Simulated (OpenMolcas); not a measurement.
**W²⁺ among point charges: CASSCF levels and susceptibility**

How does a field of 6 point charges split the states of W²⁺, and what χT follows?

Program: OpenMolcas 26.06. Level of theory: state-averaged CASSCF, spin-orbit coupling by RASSI with atomic mean-field integrals. These are calculated values, not measurements, unless marked.

1 further run of the same task is left out (it didn't finish).

## (1) The system

```
Species                           : W²⁺ (tungsten, Z = 74, 72 electrons)
Basis                             : ANO-RCC-VDZP [7s6p4d2f1g], 68 functions
Scalar Hamiltonian                : DKH2, point nucleus
Inactive shells                   : 1s 2s 2p 3s 3p 3d 4s 4p 4d 4f 5s 5p
Active space                      : 4 electrons in 5 orbitals (5d)
Some configurations of this space : 5d⁴
Orbitals                          : optimised for each spin and parity, averaged over all roots
```

The outer shells:

5d4
```
5d [↑ ][↑ ][↑ ][↑ ][  ]
```

The ion sits among 6 point charges of -1.5 e arranged as an octahedron (Oh), 1.95 Å from the ion. The active orbitals were held to one l.

Each step is its own input file, run in one work folder so that later steps find the files of earlier ones. Labels, J, g values, rates, χT and fits are worked out afterwards by a script from the matrices that RASSI stores. The input lists half of the charges; inversion (Group=XYZ) makes the rest.

## (2) GATEWAY and SEWARD: basis and integrals

Contents of a.inp:

```
&GATEWAY
Coord
1

W 0.0 0.0 0.0
Basis=ANO-RCC-VDZP
Group=XYZ
NoMove
AngMom=0.0 0.0 0.0
AMFI
XField
3 Angstrom 0
1.950000 0.000000 0.000000 -1.500000
0.000000 1.950000 0.000000 -1.500000
0.000000 0.000000 1.950000 -1.500000
&SEWARD
```

Command:

```
OMP_NUM_THREADS=1 MOLCAS_MEM=1689 MOLCAS_PROJECT=a pymolcas a.inp > a.log
```

What it wrote:

```text
Basis set label: W.ANO-RCC...7S6P4D2F1G.

      Electronic valence basis set:
      ------------------
      Associated Effective Charge  74.000000 au
      Associated Actual Charge     74.000000 au
      Nuclear Model: Point charge

      Shell  nPrim  nBasis  Cartesian Spherical Contaminant
         s      24       7        X
         p      21       6        X
         d      15       4                 X
         f      11       2                 X
         g       4       1                 X
                  Relativistic Douglas-Kroll-Hess integrals:
                    - DKH order of Hamiltonian: 2
                    - DKH order of Properties : 0
                  Atomic mean-field integrals
```

## (3) CASSCF: quintets of even parity, 5 roots

Contents of a.inp:

```
&RASSCF
FileOrb=start.orb
Symmetry=1
Spin=5
nActEl=4 0 0
Inactive=15 19
Ras2=5 0
CIRoot=5 5 1
SDav=5
CIMx=300
Iter=120 100
PrWF=0.3
OrbListing=Nothing
MaxOrb=0
SupSym
1
20 4 5 6 7 8 10 11 12 13 14 16 17 18 19 20 23 24 25 26 27
0
>>> COPY $Project.JobIph JOB001
```

Command:

```
OMP_NUM_THREADS=1 MOLCAS_MEM=1689 MOLCAS_PROJECT=a pymolcas a.inp > a.log
```

start.orb holds the contracted functions of the basis, ordered by shell, or the orbitals of the step before.

What it wrote:

```text
Wave function specifications:
      -----------------------------

      Number of closed shell electrons          68
      Number of electrons in active shells       4
      Max number of holes in RAS1 space          0
      Max nr of electrons in RAS3 space          0
      Number of inactive orbitals               34
      Number of active orbitals                  5
      Number of secondary orbitals              29
      Spin quantum number                      2.0
      State symmetry                             1
Orbital specifications:
      -----------------------

      Symmetry species                           1   2
                                                ag  au
      Frozen orbitals                            0   0
      Inactive orbitals                         15  19
      Active orbitals                            5   0
      RAS1 orbitals                              0   0
      RAS2 orbitals                              5   0
      RAS3 orbitals                              0   0
      Secondary orbitals                        16  13
      Deleted orbitals                           0   0
      Number of basis functions                 36  32
      Number of CSFs                             5
      Number of root(s) required                 5
      Iter CI   SX   CI       RASSCF       Energy    max ROT     max BLB   max BLB  Level Ln srch  Step   QN
          iter iter root      energy       change     param      element    value   shift minimum  type update
 Nr of preliminary CI iterations:   1
      Total energies have been shifted. Add               -16000.00 au
        1   1    6    0  -131.51901030    0.00E+00   1.20E-01*  20  27 1  8.48E-02*  0.00   0.00    SX    NO
        2   1    6    0  -131.54049089   -2.15E-02*  3.63E-02   11  27 2 -6.09E-02*  0.00   0.00    SX    NO
        3   1    6    0  -131.54119171   -7.01E-04*  2.20E-02   11  27 2  6.78E-02*  0.00   0.00    SX    NO
        4   1    6    0  -131.54111771    7.40E-05*  2.06E-02   13  29 2 -6.96E-02*  0.00   0.00    SX    NO
        5   1    6    0  -131.54092936    1.88E-04*  1.33E-02   11  27 2  7.25E-02*  0.00   0.49    SX   YES
        6   1    6    0  -131.54382475   -2.90E-03*  3.26E-03   13  29 2 -2.31E-02*  0.00   0.76    QN   YES
        7   1    4    0  -131.54415578   -3.31E-04* -3.46E-05   19  25 2  1.30E-04*  0.00   1.00    QN   YES
        8   1    3    0  -131.54415580   -1.32E-08*  4.27E-06   19  25 2  1.22E-05   0.00   1.04    QN   YES
        9   1    3    0  -131.54415580   -1.95E-10   1.22E-06    9  25 2 -9.41E-07   0.00   0.99    QN   YES
      Convergence after  9 iterations
       10   1    3    0  -131.54415580    3.64E-12   1.22E-06   11  27 2  1.17E-07   0.00   0.99    QN   YES
      Natural orbitals and occupation numbers for root  1
      sym 1:   1.000000   1.000000   0.000000   1.000000   1.000000
      Natural orbitals and occupation numbers for root  2
      sym 1:   1.000000   1.000000   1.000000   1.000000   0.000000
      Natural orbitals and occupation numbers for root  3
      sym 1:   1.000000  -0.000000   1.000000   1.000000   1.000000
::    RASSCF root number  1 Total energy: -16131.60046857
::    RASSCF root number  2 Total energy: -16131.60046857
::    RASSCF root number  3 Total energy: -16131.50661395
::    RASSCF root number  4 Total energy: -16131.50661395
::    RASSCF root number  5 Total energy: -16131.50661395
```

## (4) Reference wave functions, triplets of even parity, 45 roots

Contents of a.inp:

```
&RASSCF
FileOrb=start.orb
Symmetry=1
Spin=3
nActEl=4 0 0
Inactive=15 19
Ras2=5 0
CIRoot=45 45 1
SDav=45
CIMx=300
Iter=120 100
PrWF=0.3
OrbListing=Nothing
MaxOrb=0
SupSym
1
20 4 5 6 7 8 10 11 12 13 14 16 17 18 19 20 23 24 25 26 27
0
>>> COPY $Project.JobIph JOB002
```

What it wrote:

```text
Wave function specifications:
      -----------------------------

      Number of closed shell electrons          68
      Number of electrons in active shells       4
      Max number of holes in RAS1 space          0
      Max nr of electrons in RAS3 space          0
      Number of inactive orbitals               34
      Number of active orbitals                  5
      Number of secondary orbitals              29
      Spin quantum number                      1.0
      State symmetry                             1
Orbital specifications:
      -----------------------

      Symmetry species                           1   2
                                                ag  au
      Frozen orbitals                            0   0
      Inactive orbitals                         15  19
      Active orbitals                            5   0
      RAS1 orbitals                              0   0
      RAS2 orbitals                              5   0
      RAS3 orbitals                              0   0
      Secondary orbitals                        16  13
      Deleted orbitals                           0   0
      Number of basis functions                 36  32
      Number of CSFs                            45
      Number of root(s) required                45
      Iter CI   SX   CI       RASSCF       Energy    max ROT     max BLB   max BLB  Level Ln srch  Step   QN
          iter iter root      energy       change     param      element    value   shift minimum  type update
 Nr of preliminary CI iterations:   1
      Total energies have been shifted. Add               -16000.00 au
        1   1    4    0  -131.45273863    0.00E+00  -1.46E-02   20  27 1 -1.01E-02*  0.00   0.00    SX    NO
        2   1    6    0  -131.45318522   -4.47E-04*  5.45E-03   19  23 2 -9.02E-03*  0.00   0.00    SX    NO
        3   1    6    0  -131.45320236   -1.71E-05*  3.90E-03   10  27 2 -1.03E-02*  0.00   0.00    SX    NO
        4   1    6    0  -131.45319866    3.70E-06*  3.56E-03   10  27 2  1.10E-02*  0.00   0.00    SX    NO
        5   1    6    0  -131.45319393    4.73E-06*  2.47E-03   10  27 2 -1.15E-02*  0.00   0.49    SX   YES
        6   1    5    0  -131.45326332   -6.94E-05*  6.96E-04   10  27 2  4.69E-03*  0.00   0.71    QN   YES
        7   1    3    0  -131.45327701   -1.37E-05*  6.17E-06   16  29 2  1.75E-05   0.00   1.00    QN   YES
        8   1    2    0  -131.45327701   -2.82E-10   6.64E-07    9  23 2  1.07E-06   0.00   0.97    QN   YES
      Convergence after  8 iterations
        9   1    2    0  -131.45327701   -5.46E-12   6.64E-07   10  27 2 -2.57E-07   0.00   0.97    QN   YES
      Natural orbitals and occupation numbers for root  1
      sym 1:   0.009119   0.999881   0.018929   1.971954   1.000118
      Natural orbitals and occupation numbers for root  2
      sym 1:   0.009060   0.999732   0.018829   1.000268   1.972111
      Natural orbitals and occupation numbers for root  3
      sym 1:   0.018754   1.972221   0.009024   0.999763   1.000239
::    RASSCF root number  1 Total energy: -16131.62173611
::    RASSCF root number  2 Total energy: -16131.62173611
::    RASSCF root number  3 Total energy: -16131.62173611
::    RASSCF root number  4 Total energy: -16131.53888492
::    RASSCF root number  5 Total energy: -16131.53888492
::    RASSCF root number  6 Total energy: -16131.53874665
::    RASSCF root number  7 Total energy: -16131.53874665
::    RASSCF root number  8 Total energy: -16131.53874665
::    RASSCF root number  9 Total energy: -16131.53562756
::    RASSCF root number 10 Total energy: -16131.53562756
::    RASSCF root number 11 Total energy: -16131.53562756
::    RASSCF root number 12 Total energy: -16131.52946342
::    RASSCF root number 13 Total energy: -16131.52547294
::    RASSCF root number 14 Total energy: -16131.51511525
::    RASSCF root number 15 Total energy: -16131.51511525
::    RASSCF root number 16 Total energy: -16131.48487394
::    RASSCF root number 17 Total energy: -16131.48487394
::    RASSCF root number 18 Total energy: -16131.48487394
::    RASSCF root number 19 Total energy: -16131.48114098
::    RASSCF root number 20 Total energy: -16131.48114098
::    RASSCF root number 21 Total energy: -16131.48114098
::    RASSCF root number 22 Total energy: -16131.44035200
::    RASSCF root number 23 Total energy: -16131.44035200
::    RASSCF root number 24 Total energy: -16131.44035200
::    RASSCF root number 25 Total energy: -16131.43828855
::    RASSCF root number 26 Total energy: -16131.43828855
::    RASSCF root number 27 Total energy: -16131.43828855
::    RASSCF root number 28 Total energy: -16131.43075614
::    RASSCF root number 29 Total energy: -16131.43075614
::    RASSCF root number 30 Total energy: -16131.41738517
```

## (5) Reference wave functions, singlets of even parity, 50 roots

Contents of a.inp:

```
&RASSCF
FileOrb=start.orb
Symmetry=1
Spin=1
nActEl=4 0 0
Inactive=15 19
Ras2=5 0
CIRoot=50 50 1
SDav=50
CIMx=300
Iter=120 100
PrWF=0.3
OrbListing=Nothing
MaxOrb=0
SupSym
1
20 4 5 6 7 8 10 11 12 13 14 16 17 18 19 20 23 24 25 26 27
0
>>> COPY $Project.JobIph JOB003
```

What it wrote:

```text
Wave function specifications:
      -----------------------------

      Number of closed shell electrons          68
      Number of electrons in active shells       4
      Max number of holes in RAS1 space          0
      Max nr of electrons in RAS3 space          0
      Number of inactive orbitals               34
      Number of active orbitals                  5
      Number of secondary orbitals              29
      Spin quantum number                      0.0
      State symmetry                             1
Orbital specifications:
      -----------------------

      Symmetry species                           1   2
                                                ag  au
      Frozen orbitals                            0   0
      Inactive orbitals                         15  19
      Active orbitals                            5   0
      RAS1 orbitals                              0   0
      RAS2 orbitals                              5   0
      RAS3 orbitals                              0   0
      Secondary orbitals                        16  13
      Deleted orbitals                           0   0
      Number of basis functions                 36  32
      Number of CSFs                            50
      Number of root(s) required                50
      Iter CI   SX   CI       RASSCF       Energy    max ROT     max BLB   max BLB  Level Ln srch  Step   QN
          iter iter root      energy       change     param      element    value   shift minimum  type update
 Nr of preliminary CI iterations:   1
      Total energies have been shifted. Add               -16000.00 au
        1   1    4    0  -131.40810360    0.00E+00  -6.85E-03   18  25 1 -4.86E-03*  0.00   0.00    SX    NO
        2   1    5    0  -131.40821135   -1.08E-04*  2.60E-03   19  23 2 -4.44E-03*  0.00   0.00    SX    NO
        3   1    5    0  -131.40821563   -4.28E-06*  1.84E-03   10  27 2 -5.09E-03*  0.00   0.00    SX    NO
        4   1    5    0  -131.40821468    9.44E-07*  1.68E-03   10  27 2  5.47E-03*  0.00   0.00    SX    NO
        5   1    5    0  -131.40821340    1.28E-06*  1.17E-03   10  27 2 -5.72E-03*  0.00   0.49    SX   YES
        6   1    5    0  -131.40823056   -1.72E-05*  3.36E-04   10  27 2  2.39E-03*  0.00   0.71    QN   YES
        7   1    3    0  -131.40823414   -3.57E-06* -2.54E-06   19  23 2 -4.13E-06   0.00   1.00    QN   YES
        8   1    2    0  -131.40823414   -1.64E-11   3.64E-07    8  25 2  6.95E-07   0.00   0.66    QN   YES
      Convergence after  8 iterations
        9   1    2    0  -131.40823414   -2.36E-11   3.64E-07   10  27 2 -1.07E-07   0.00   0.66    QN   YES
      Natural orbitals and occupation numbers for root  1
      sym 1:   0.045773   1.076959   0.011226   1.938080   0.927962
      Natural orbitals and occupation numbers for root  2
      sym 1:   0.012044   1.939631   0.048605   0.984338   1.015382
      Natural orbitals and occupation numbers for root  3
      sym 1:   0.011233   1.048487   0.046505   0.953278   1.940497
::    RASSCF root number  1 Total energy: -16131.58880751
::    RASSCF root number  2 Total energy: -16131.58880751
::    RASSCF root number  3 Total energy: -16131.58880751
::    RASSCF root number  4 Total energy: -16131.58461602
::    RASSCF root number  5 Total energy: -16131.58461602
::    RASSCF root number  6 Total energy: -16131.55266492
::    RASSCF root number  7 Total energy: -16131.50858366
::    RASSCF root number  8 Total energy: -16131.50858366
::    RASSCF root number  9 Total energy: -16131.50858366
::    RASSCF root number 10 Total energy: -16131.50793269
::    RASSCF root number 11 Total energy: -16131.50033180
::    RASSCF root number 12 Total energy: -16131.50033180
::    RASSCF root number 13 Total energy: -16131.50033180
::    RASSCF root number 14 Total energy: -16131.49199455
::    RASSCF root number 15 Total energy: -16131.49199455
::    RASSCF root number 16 Total energy: -16131.45712646
::    RASSCF root number 17 Total energy: -16131.44675871
::    RASSCF root number 18 Total energy: -16131.44675871
::    RASSCF root number 19 Total energy: -16131.44675871
::    RASSCF root number 20 Total energy: -16131.44087641
::    RASSCF root number 21 Total energy: -16131.44087641
::    RASSCF root number 22 Total energy: -16131.44087641
::    RASSCF root number 23 Total energy: -16131.41487076
::    RASSCF root number 24 Total energy: -16131.41487076
::    RASSCF root number 25 Total energy: -16131.41487076
::    RASSCF root number 26 Total energy: -16131.40921176
::    RASSCF root number 27 Total energy: -16131.40921176
::    RASSCF root number 28 Total energy: -16131.40523174
::    RASSCF root number 29 Total energy: -16131.38023938
::    RASSCF root number 30 Total energy: -16131.38023938
```

(Part 1 of 2 ends here.)

Run time: the OpenMolcas run behind this needed 22 s of wall time on one thread (processor not recorded).
